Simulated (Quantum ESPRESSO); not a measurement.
**CuNiO2 under changes of volume**

One of the cells (9.840 Å³/atom); the others are scaled copies at fixed shape and fractional positions:

```
CELL_PARAMETERS angstrom
2.74639 -1.43237 0.00000
2.74639 1.43237 0.00000
-2.72488 0.00000 5.00280
ATOMIC_POSITIONS crystal
Cu 0.00000 0.00000 0.00000
Ni 0.00000 0.00000 0.50000
O 0.42908 0.42908 0.73130
O 0.57092 0.57092 0.26870
```

The cell comes from a database or a generator and needn't be the stable form of this composition.

* Program: Quantum ESPRESSO 7.5
* Functional: LDA
* Potentials or basis: GBRV 1.5 LDA
* Cutoff: 762 eV
* Density cutoff: 6095 eV
* k mesh: 6 × 6 × 3
* Occupations: fermi-dirac, width 0.05 eV
* Spin: collinear spin, ferromagnetic start
* Starting moments: [0.6, 1.0, 0.0, 0.0] μB

```tsv
volume (Å³/atom)	energy over the lowest point (meV/atom)	pressure (GPa)	moment (μB per cell)
9.250	0.00	-7.5	0.97
9.446	11.14	-11.5	0.97
9.643	26.90	-15.0	0.98
9.840	46.76	-18.1	0.98
10.037	?	?	?
10.234	96.85	-23.3	0.99
10.430	126.26	-25.4	0.99
```

What does the run at 10.037 Å³/atom give?

Energy over the lowest point 70.23 meV/atom; pressure -20.8 GPa; moment 0.98 μB per cell.

Worked out: A Birch-Murnaghan fit of order 3 (a polynomial in V^(-2/3)) to the other rows has no minimum within the range. It gives 70.19 meV/atom at 10.037 Å³/atom, against the run's 70.23, and -dE/dV = -20.4 GPa, against -20.8. A straight line through the other rows of the moment, of slope 0.0189 μB per Å³/atom, gives 0.98 μB, against the run's 0.98.

Energies are extrapolated to zero smearing.

Caveats: all runs use coarse meshes.

Timing: 7 timed runs behind this (LDA single point; inputs of 4 atoms) took 85 s to 1.9 min of wall time each (median 93 s), on 2 MPI ranks of Arm Neoverse V2. Launch command: `OMP_NUM_THREADS=1 mpirun -n 2 pw.x -nk 2 -in pw.in > pw.out`. The hosts were shared, so the times are rough.
